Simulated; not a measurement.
# GaPH (doublet): one geometry, many settings

Aim: run GaPH (doublet) at one geometry under a spread of methods and options, and see what each costs and gives.

Program: an electronic-structure code, Gaussian basis. Level of theory: the settings change from run to run. These are calculated values, not measurements.

27 further runs of the same task are left out: 7 for a known fault of the program, 8 that didn't finish, 12 set aside as unsound or not needed.

## 1. What is computed

The geometry is a PBE0/def2-TZVP stationary point (not a proven minimum). No spin-orbit coupling is included. The filled d shell of Ga may be among the frozen orbitals whatever the setting's name suggests; the logs give the count.

3 atoms, charge 0, spin multiplicity 2.

Atoms are counted from 1 here; the program's logs count them from 0.

Bond lengths: P1–Ga2 2.128 Å, Ga2–H3 1.551 Å. Angles: P1–Ga2–H3 180.0°.

Geometry (Å):

```
P     0.0000    0.0000    1.9358
Ga    0.0000    0.0000   -0.1922
H     0.0000    0.0000   -1.7436
```

## 2. CISD/cc-pVDZ

The input, in.yaml:

```yaml
crystal:
  periodic: [false, false, false]
  atoms:
    - {symbol: P, position_ang: [0.000000, 0.000000, 1.935800]}
    - {symbol: Ga, position_ang: [0.000000, 0.000000, -0.192200]}
    - {symbol: H, position_ang: [0.000000, 0.000000, -1.743600]}
basis:
  gaussian: {orbitals: cc-pVDZ}
magnetization: {spin_polarized: false, initial_magnetization: 1}
correlation: {active_space: {ras: {orbitals: [4, 1, 26], electrons: 9, max_holes: 2, max_particles: 2}, fixed_orbitals: true}}
accuracy: high
```

Launch:

```console
> dft run in.yaml --threads 1 --pin off --events-out ev --progress --plain --max-ram 2393MiB
```

Log:

```text
Functional definition: HF
  name "HF"
  cite "Fock, Z. Phys. 61, 126 (1930) doi:10.1007/BF01340294"
  parent pbe
  exchange = exact_x
  correlation = 0
982 factors; integrals over basis functions are off by at most 4.4e-9 eV
mean field evaluation 1: about -61618.9925 eV, gradient 1.2e1 eV
mean field evaluation 2: about -61618.9990 eV, gradient 1.2e1 eV
mean field evaluation 4: about -61619.7889 eV, gradient 1.7e0 eV
mean field evaluation 8: about -61619.8168 eV, gradient 2.9e-3 eV
mean field evaluation 16: about -61619.8168 eV, gradient 2.2e-8 eV
mean field evaluation 32: about -61617.4658 eV, gradient 2.6e-1 eV
mean field -61619.81680479 eV, -2264.4865001641 hartree, gradient 2.3e-8 eV, S^2 0.750000; 3 other end points of the search recorded, 0 dependent functions left out
reference -61619.81680479 eV, -2264.4865001641 hartree; 24, 23 occupied and 26, 27 virtual orbitals, 982 factors
state -61624.34536613 eV, -2264.6529217237 hartree
Total energy: -61624.34536613 eV, -2264.6529217237 hartree
```

Wall time 4.7 s (1 thread of Arm Neoverse N1, shared host).

From the report: 8,097 determinants.

## 3. CCSD on UHF/cc-pVDZ

The input, in.yaml:

```yaml
crystal:
  periodic: [false, false, false]
  atoms:
    - {symbol: P, position_ang: [0.000000, 0.000000, 1.935800]}
    - {symbol: Ga, position_ang: [0.000000, 0.000000, -0.192200]}
    - {symbol: H, position_ang: [0.000000, 0.000000, -1.743600]}
basis:
  gaussian: {orbitals: cc-pVDZ}
magnetization: {spin_polarized: true, initial_magnetization: 1}
correlation: {method: ccsd, electrons: outside_noble_gas}
```

The command is unchanged.

Log, cut to the lines that bear on the results:

```text
Functional definition: HF
  name "HF"
  cite "Fock, Z. Phys. 61, 126 (1930) doi:10.1007/BF01340294"
  parent pbe
[...]
558 factors; integrals over basis functions are off by at most 1.0e-3 eV
[...]
mean field -61619.91378246 eV, -2264.4900640278 hartree, gradient 5.3e-6 eV, S^2 0.809040; 12 other end points of the search recorded, 0 dependent functions left out
determinant -61619.91378246 eV, -2264.4900640278 hartree, with singles and doubles -61624.70512561 eV, -2264.6661426409 hartree
determinant -61617.69803972 eV, -2264.4086369839 hartree, with singles and doubles -61622.69519121 eV, -2264.5922789139 hartree
determinant -61617.68044101 eV, -2264.4079902433 hartree, with singles and doubles -61621.79927835 eV, -2264.5593547236 hartree
determinant -61616.60088427 eV, -2264.3683172647 hartree, with singles and doubles -61620.98284791 eV, -2264.5293514584 hartree
determinant -61616.45536802 eV, -2264.3629696414 hartree, with singles and doubles -61621.55756308 eV, -2264.5504718512 hartree
19 core orbitals not correlated: weight in the atoms' cores, before any rotation towards them, 0.996 or more for the frozen orbitals, at most 0.003 for the correlated occupied ones
reference -61619.91378246 eV, -2264.4900640278 hartree; 5, 4 occupied and 26, 27 virtual orbitals, 558 factors
second order -4.00257807 eV of doubles, -0.00000000 eV of singles
cycle   1  -4.79210352 eV  change   -7.6e-4 eV  update   2.0e-3
[...]
cycle   8  -4.79333465 eV  change    6.8e-6 eV  update   6.8e-6
Total energy: -61624.70711712 eV, -2264.6662158273 hartree
```

Wall time 16 s (1 thread of Arm Neoverse N1, shared host).

From the report: ⟨S²⟩ of the determinant 0.809 (pure doublet: 0.75); correlation -4.7933 eV; T1 0.031; largest double amplitude 0.10.

## 4. CISDT/STO-3G

The input, in.yaml:

```yaml
crystal:
  periodic: [false, false, false]
  atoms:
    - {symbol: P, position_ang: [0.000000, 0.000000, 1.935800]}
    - {symbol: Ga, position_ang: [0.000000, 0.000000, -0.192200]}
    - {symbol: H, position_ang: [0.000000, 0.000000, -1.743600]}
basis:
  gaussian: {orbitals: STO-3G}
magnetization: {spin_polarized: false, initial_magnetization: 1}
correlation: {active_space: {ras: {orbitals: [9, 1, 4], electrons: 19, max_holes: 3, max_particles: 3}, fixed_orbitals: true}}
```

Same command.

Log, cut to the lines that bear on the results:

```text
Functional definition: HF
  name "HF"
  cite "Fock, Z. Phys. 61, 126 (1930) doi:10.1007/BF01340294"
  parent pbe
[...]
285 factors; integrals over basis functions are off by at most 5.0e-5 eV
[...]
mean field -60910.35378873 eV, -2238.4142152151 hartree, gradient 8.7e-7 eV, S^2 0.750000; 20 other end points of the search recorded, 0 dependent functions left out
reference -60910.35378873 eV, -2238.4142152151 hartree; 24, 23 occupied and 4, 5 virtual orbitals, 285 factors
state -60914.08239148 eV, -2238.5512388388 hartree
Total energy: -60914.08239148 eV, -2238.5512388388 hartree
```

Wall time 5.5 s (1 thread of Arm Neoverse N1, shared host).

From the report: 10,437 determinants.

## 5. NEVPT2(3,5)/cc-pVDZ

The input, in.yaml:

```yaml
crystal:
  periodic: [false, false, false]
  atoms:
    - {symbol: P, position_ang: [0.000000, 0.000000, 1.935800]}
    - {symbol: Ga, position_ang: [0.000000, 0.000000, -0.192200]}
    - {symbol: H, position_ang: [0.000000, 0.000000, -1.743600]}
basis:
  gaussian: {orbitals: cc-pVDZ}
magnetization: {spin_polarized: false, initial_magnetization: 1}
correlation: {method: sc_nevpt2, electrons: valence, active_space: {window: {electrons: 3, orbitals: 5}, states: [{multiplicity: 2, weights: [1, 1, 0.5]}]}}
accuracy: high
```

Same command.

Log, cut to the lines that bear on the results:

```text
Functional definition: HF
  name "HF"
  cite "Fock, Z. Phys. 61, 126 (1930) doi:10.1007/BF01340294"
  parent pbe
[...]
982 factors; integrals over basis functions are off by at most 4.4e-9 eV
[...]
mean field -61619.81680479 eV, -2264.4865001641 hartree, gradient 2.3e-8 eV, S^2 0.750000; 3 other end points of the search recorded, 0 dependent functions left out
reference -61619.81680479 eV, -2264.4865001641 hartree; 24, 23 occupied and 26, 27 virtual orbitals, 982 factors
state -61620.35356027 eV, -2264.5062255641 hartree
state -61620.33885773 eV, -2264.5056852559 hartree
state -61617.13837634 eV, -2264.3880697341 hartree
state -61620.35356027 eV, -2264.5062255641 hartree; corrected -61624.62554927 eV, -2264.6632182643 hartree
state -61620.33885773 eV, -2264.5056852559 hartree; corrected -61624.61654599 eV, -2264.6628873996 hartree
state -61617.13837634 eV, -2264.3880697341 hartree; corrected -61621.45340132 eV, -2264.5466439771 hartree
Total energy: -61623.98751837 eV, -2264.6397710610 hartree
```

Run time: 14 s. Hardware: 1 thread of Arm Neoverse N1, shared host.

From the report: 50 determinants; active occupations (of the averaged states) 1.38, 1.33, 0.21, 0.08, 0.00.

## 6. BCCD/cc-pVDZ

The input, in.yaml:

```yaml
crystal:
  periodic: [false, false, false]
  atoms:
    - {symbol: P, position_ang: [0.000000, 0.000000, 1.935800]}
    - {symbol: Ga, position_ang: [0.000000, 0.000000, -0.192200]}
    - {symbol: H, position_ang: [0.000000, 0.000000, -1.743600]}
basis:
  gaussian: {orbitals: cc-pVDZ}
magnetization: {spin_polarized: true, initial_magnetization: 1}
hamiltonian: {xc: {name: PBE0}, pseudopotentials: {relativity: scalar}}
correlation: {method: bccd, electrons: valence}
accuracy: high
output: {forces: true}
```

The command is unchanged.

Log, cut to the lines that bear on the results:

```text
Functional definition: PBE0
  name "PBE0"
  cite "Adamo & Barone, J. Chem. Phys. 110, 6158 (1999) doi:10.1063/1.478522"
  cite "Perdew, Burke & Ernzerhof, Phys. Rev. Lett. 77, 3865 (1996) doi:10.1103/PhysRevLett.77.3865"
  parent pbe
[...]
981 factors; integrals over basis functions are off by at most 4.4e-9 eV
[...]
mean field -62099.01984483 eV, -2282.0968870702 hartree, gradient 5.0e-8 eV, S^2 0.756017; 0 other end points of the search recorded, 0 dependent functions left out
14 core orbitals not correlated: weight in the atoms' cores, before any rotation towards them, 1.000 or more for the frozen orbitals, at most 0.000 for the correlated occupied ones
reference -62048.49908384 eV, -2280.2402833478 hartree; 10, 9 occupied and 26, 27 virtual orbitals, 981 factors
second order -5.00576657 eV of doubles, -0.31866406 eV of singles
cycle   1  -5.46815459 eV  change   -1.5e-1 eV  update   9.1e-2
[...]
cycle  27  -5.73557311 eV  change  -6.1e-11 eV  update   1.6e-9
[...]
Total energy: -62054.23465695 eV, -2280.4510617719 hartree
Relativity: scalar
Atom 0 at     0.000000     0.000000     1.935800 Å, force     0.000000    -0.000000     0.488019 eV/Å
Atom 1 at     0.000000     0.000000    -0.192200 Å, force    -0.000000     0.000000    -0.506930 eV/Å
Atom 2 at     0.000000     0.000000    -1.743600 Å, force     0.000000    -0.000000     0.018911 eV/Å
Dipole moment:    -0.000000     0.000000    -0.471423 e Å
```

Run time: 52 s. Hardware: 1 thread of Arm Neoverse N1, shared host; peak memory 0.3 GiB.

From the report: ⟨S²⟩ of the determinant 0.756 (pure doublet: 0.75); correlation -5.7356 eV; largest double amplitude 0.10.

## 7. The runs in one table

Where basis and cores are those of an earlier UCCSDT(Q)/cc-pVDZ run (-61624.9682 eV), and the state is the same kind, the miss against it is given.

```csv
level,correlated,functions,energy (eV),from UCCSDT(Q) (meV),time
CISD/cc-pVDZ,outside noble gas,50,-61624.3454,622.8,4.7 s
CCSD on UHF/cc-pVDZ,outside noble gas,50,-61624.7071,261.0,16 s
CISDT/STO-3G,valence,28,-60914.0824,,5.5 s
"NEVPT2(3,5)/cc-pVDZ (mean of several states)",valence,50,-61623.9875,,14 s
"BCCD/cc-pVDZ (on PBE0 orbitals, relativity set)",valence,50,-62054.2347,,52 s
```

## 8. What came out

| quantity | value |
| --- | --- |
| runs | 5 |
| quickest | CISD/cc-pVDZ, 4.7 s |
| slowest | BCCD/cc-pVDZ (on PBE0 orbitals, relativity set), 52 s |

**Reading.** Total energies in different bases, with other cores or another treatment of relativity can't be set against each other. BCCD/cc-pVDZ (on PBE0 orbitals, relativity set) took 11 times as long as CISD/cc-pVDZ; the jobs differ in more than the method. Among the correlated runs with a miss given, it spans +261 to +623 meV.
